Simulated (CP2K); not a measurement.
# revPBE-D3(BJ)/TZV2P-MOLOPT-PBE-GTH (core potential) run of SeO2 (selenium dioxide)

What is the vertical singlet–triplet gap of SeO2 (selenium dioxide) at revPBE-D3(BJ)/TZV2P-MOLOPT-PBE-GTH (core potential)? 

Program for the calculation: CP2K 2026.2.

1 further run of the same task is left out (set aside as unsound or not needed).

**Experimental background.**

From NIST CCCBDB, for the gas: dipole moment 2.62 D.

How close the calculation comes is told below.

**1. The structure to begin with**

SeO2: 3 atoms, total charge 0, spin state singlet. SMILES: `O=[Se]=O`. The shape is that of a PBE0-D4/def2-TZVP optimisation.

Bond lengths: O1–Se2 1.599 Å, Se2–O3 1.599 Å. Angles: O1–Se2–O3 113.8°.

**2. The energy at revPBE-D3(BJ)/TZV2P-MOLOPT-PBE-GTH (core potential)**

The input, job.inp:

```
&GLOBAL
    PROJECT job
    RUN_TYPE ENERGY
    PRINT_LEVEL MEDIUM
&END GLOBAL

&FORCE_EVAL
    METHOD QS
    &DFT
        BASIS_SET_FILE_NAME BASIS_MOLOPT_UZH
        POTENTIAL_FILE_NAME POTENTIAL_UZH
        &QS
            METHOD GPW
            EPS_DEFAULT 1.0E-10
        &END QS
        &MGRID
            CUTOFF 400
            REL_CUTOFF 50
            NGRIDS 4
        &END MGRID
        # isolated system
        &POISSON
            PERIODIC NONE
            POISSON_SOLVER MULTIPOLE
        &END POISSON
        &SCF
            SCF_GUESS ATOMIC
            EPS_SCF 1.0E-06
            MAX_SCF 150
            ADDED_MOS 10
            &DIAGONALIZATION
                ALGORITHM STANDARD
            &END DIAGONALIZATION
            &MIXING
                METHOD BROYDEN_MIXING
                ALPHA 0.2
                NBUFFER 4
            &END MIXING
        &END SCF
        &XC
            &XC_FUNCTIONAL
                &PBE
                    PARAMETRIZATION REVPBE
                &END PBE
            &END XC_FUNCTIONAL
            &VDW_POTENTIAL
                POTENTIAL_TYPE PAIR_POTENTIAL
                &PAIR_POTENTIAL
                    TYPE DFTD3(BJ)
                    PARAMETER_FILE_NAME dftd3.dat
                    REFERENCE_FUNCTIONAL revPBE
                    R_CUTOFF 15
                &END PAIR_POTENTIAL
            &END VDW_POTENTIAL
        &END XC
        &PRINT
            &MOMENTS
                PERIODIC F
                REFERENCE COM
                MAX_MOMENT 1
            &END MOMENTS
            &MO ON
                ENERGIES T
                OCCUPATION_NUMBERS T
                NDIGITS 6
                &EACH
                    QS_SCF 0
                &END EACH
                ADD_LAST NUMERIC
            &END MO
            &HIRSHFELD OFF
            &END HIRSHFELD
        &END PRINT
    &END DFT
    &SUBSYS
        # box in angstrom
        &CELL
            ABC 8 9.7 7.4
            PERIODIC NONE
        &END CELL
        &COORD
            UNIT bohr
            O      0.8503768    -2.4403167     0.1792216
            Se    -0.9748719    -0.1279345    -0.4937287
            O      0.1244952     2.5682701     0.3145260
        &END COORD
        &TOPOLOGY
            &CENTER_COORDINATES
            &END CENTER_COORDINATES
        &END TOPOLOGY
        &KIND O
            BASIS_SET TZV2P-MOLOPT-PBE-GTH-q6
            POTENTIAL GTH-PBE-q6
        &END KIND
        &KIND Se
            BASIS_SET TZV2P-MOLOPT-PBE-GTH-q6
            POTENTIAL GTH-PBE-q6
        &END KIND
    &END SUBSYS
&END FORCE_EVAL
```

Command:

```sh
$ OMP_NUM_THREADS=1 cp2k.psmp -i job.inp -o job.out
```

The program printed:

```text
CP2K| version string:                                       CP2K version 2026.2
[...]
 GLOBAL| Method name                                                        CP2K
[...]
 GLOBAL| Run type                                                         ENERGY
[...]
 DFT| Spin restricted Kohn-Sham (RKS) calculation                            RKS
 DFT| Multiplicity                                                             1
[...]
 DFT| Charge                                                                   0
[...]
 FUNCTIONAL| PBE:
[...]
 QS| Method:                                                                 GPW
[...]
 QS| Density cutoff [a.u.]:                                                200.0
[...]
 QS| Relative density cutoff [a.u.]:                                        25.0
[...]
                             - Atoms:                                          3
[...]
                             - Spherical basis functions:                     87
[...]
 Number of electrons:                                                         18
[...]
     1 NoMix/Diag. 0.20E+00    0.5     1.00020654       -41.4718702818 -4.15E+01
[...]
    26 Broy./Diag. 0.20E+00    0.6     0.00000049       -41.4449284291 -4.49E-07
  *** SCF run converged in    26 steps ***
[...]
  Overlap energy of the core charge distribution:               0.00000222323168
  Self energy of the core charge distribution:               -102.97874715649588
  Core Hamiltonian energy:                                     28.04724657024018
  Hartree energy:                                              42.53240514112056
  Exchange-correlation energy:                                 -9.04211369181252
  Dispersion energy:                                           -0.00372151538284
  Total energy:                                               -41.44492842909882
[...]
                     Mulliken Population Analysis
 #  Atom  Element  Kind  Atomic population                           Net charge
       1     O        1          6.412400                             -0.412400
       2     Se       2          5.174806                              0.825194
       3     O        1          6.412794                             -0.412794
 # Total charge                             18.000000                 -0.000000
[...]
  Dipole moment [Debye]
    X= -0.2335110E+01 Y= -0.3105108E+00 Z= -0.1192824E+01  Total=      2.6404515
 ENERGY| Total FORCE_EVAL ( QS ) energy [hartree]            -41.444928429098816
[...]
```

Run time: 16 s. Hardware: 1 thread of Arm Neoverse V2, shared host; peak memory 0.73 GiB.

**3. The triplet**

The input, mol.inp:

```
&GLOBAL
 PROJECT_NAME mol
 RUN_TYPE ENERGY
 PRINT_LEVEL MEDIUM
&END

&FORCE_EVAL
 METHOD Quickstep
 &DFT
  BASIS_SET_FILE_NAME BASIS_MOLOPT_UZH
  POTENTIAL_FILE_NAME POTENTIAL_UZH
  MULTIPLICITY 3
  UKS T
  &QS
   METHOD GPW
   EPS_DEFAULT 1.0E-10
  &END
  # real-space grids
  &MGRID
   CUTOFF 400
   REL_CUTOFF 50
   NGRIDS 4
  &END
  # cluster boundary conditions
  &POISSON
   PERIODIC NONE
   POISSON_SOLVER MULTIPOLE
  &END
  &SCF
   SCF_GUESS ATOMIC
   EPS_SCF 1.0E-06
   MAX_SCF 30
   &OT
    MINIMIZER CG
    PRECONDITIONER FULL_SINGLE_INVERSE
   &END
   &OUTER_SCF
    EPS_SCF 1.0E-06
    MAX_SCF 8
   &END
  &END
  &XC
   &XC_FUNCTIONAL
    &PBE
     PARAMETRIZATION REVPBE
    &END
   &END
   &VDW_POTENTIAL
    POTENTIAL_TYPE PAIR_POTENTIAL
    &PAIR_POTENTIAL
     TYPE DFTD3(BJ)
     PARAMETER_FILE_NAME dftd3.dat
     REFERENCE_FUNCTIONAL revPBE
     R_CUTOFF 15
    &END
   &END
  &END
  &PRINT
   &MOMENTS
    PERIODIC F
    REFERENCE COM
    MAX_MOMENT 1
   &END
   &MO_CUBES
    NLUMO 5
    NHOMO -1
    WRITE_CUBE F
   &END
   &HIRSHFELD OFF
   &END
  &END
 &END
 &SUBSYS
  &CELL
   ABC 8 9.7 7.4
   PERIODIC NONE
  &END
  &COORD
   O      4.482940     3.524785     3.842255
   Se     3.517060     4.748445     3.486145
   O      4.098820     6.175215     3.913855
  &END
  &KIND O
   BASIS_SET TZV2P-MOLOPT-PBE-GTH-q6
   POTENTIAL GTH-PBE-q6
  &END
  &KIND Se
   BASIS_SET TZV2P-MOLOPT-PBE-GTH-q6
   POTENTIAL GTH-PBE-q6
  &END
 &END
&END
```

Command:

```sh
$ OMP_NUM_THREADS=1 cp2k.psmp -i mol.inp > mol.out 2>&1
```

The program printed:

```text
CP2K| version string:                                       CP2K version 2026.2
[...]
 GLOBAL| Method name                                                        CP2K
[...]
 GLOBAL| Run type                                                         ENERGY
[...]
 DFT| Spin unrestricted (spin-polarized) Kohn-Sham calculation               UKS
 DFT| Multiplicity                                                             3
[...]
 DFT| Charge                                                                   0
[...]
 FUNCTIONAL| PBE:
[...]
 QS| Method:                                                                 GPW
[...]
 QS| Density cutoff [a.u.]:                                                200.0
[...]
 QS| Relative density cutoff [a.u.]:                                        25.0
[...]
                             - Atoms:                                          3
[...]
                             - Spherical basis functions:                     87
[...]
 Number of electrons:                                                         10
[...]
     1 OT CG       0.80E-01    0.9     0.07524413       -40.0575694525 -4.01E+01
[...]
    20 OT CG       0.24E+00    0.9     0.00000054       -41.3578475802 -2.44E-10
  *** SCF run converged in    20 steps ***
[...]
  Overlap energy of the core charge distribution:               0.00000222323133
  Self energy of the core charge distribution:               -102.97874715649588
  Core Hamiltonian energy:                                     28.20745517885254
  Hartree energy:                                              42.48458001990018
  Exchange-correlation energy:                                 -9.06741633028070
  Dispersion energy:                                           -0.00372151537548
  Total energy:                                               -41.35784758016801
[...]
                     Mulliken Population Analysis
 #  Atom  Element  Kind  Atomic population (alpha,beta) Net charge  Spin moment
       1     O        1         3.493711     2.868287    -0.361999     0.625424
       2     Se       2         3.012600     2.262717     0.724683     0.749883
       3     O        1         3.493689     2.868996    -0.362685     0.624693
 # Total charge and spin       10.000000     8.000000    -0.000000     2.000000
[...]
  Dipole moment [Debye]
    X= -0.1565483E+01 Y= -0.2119723E+00 Z= -0.7992786E+00  Total=      1.7704567
[...]
 HOMO - LUMO gap [eV] :    0.696218
 ENERGY| Total FORCE_EVAL ( QS ) energy [hartree]            -41.357847580168006
[...]
```

It took 77 s on 1 thread of Arm Neoverse V2, shared host; peak memory 0.64 GiB.

**4. Outcome**

Level: revPBE-D3(BJ)/TZV2P-MOLOPT-PBE-GTH (core potential).

| quantity | value |
| --- | --- |
| singlet: total energy | -41.44493 Eh |
| singlet: dipole moment | 2.64 D |
| singlet: HOMO energy | -7.56 eV |
| singlet: LUMO energy | -4.78 eV |
| singlet: HOMO–LUMO gap | 2.78 eV |
| singlet: dispersion energy | -9.77 kJ/mol |
| triplet: total energy | -41.35785 Eh |
| triplet: dipole moment | 1.77 D |
| triplet: HOMO energy (highest over α and β) | -5.17 eV |
| triplet: dispersion energy | -9.77 kJ/mol |
| triplet: ⟨S²⟩ | 2.010 |
| vertical energy of the triplet above the singlet | 2.370 eV |

**Reading.** At this shape the triplet lies 2.37 eV (229 kJ/mol) above the singlet. At revPBE-D3(BJ)/TZV2P-MOLOPT-PBE-GTH: The measured dipole moment is 2.62 D (NIST CCCBDB); the computed value is 0.02 D (0.8 %) too high.
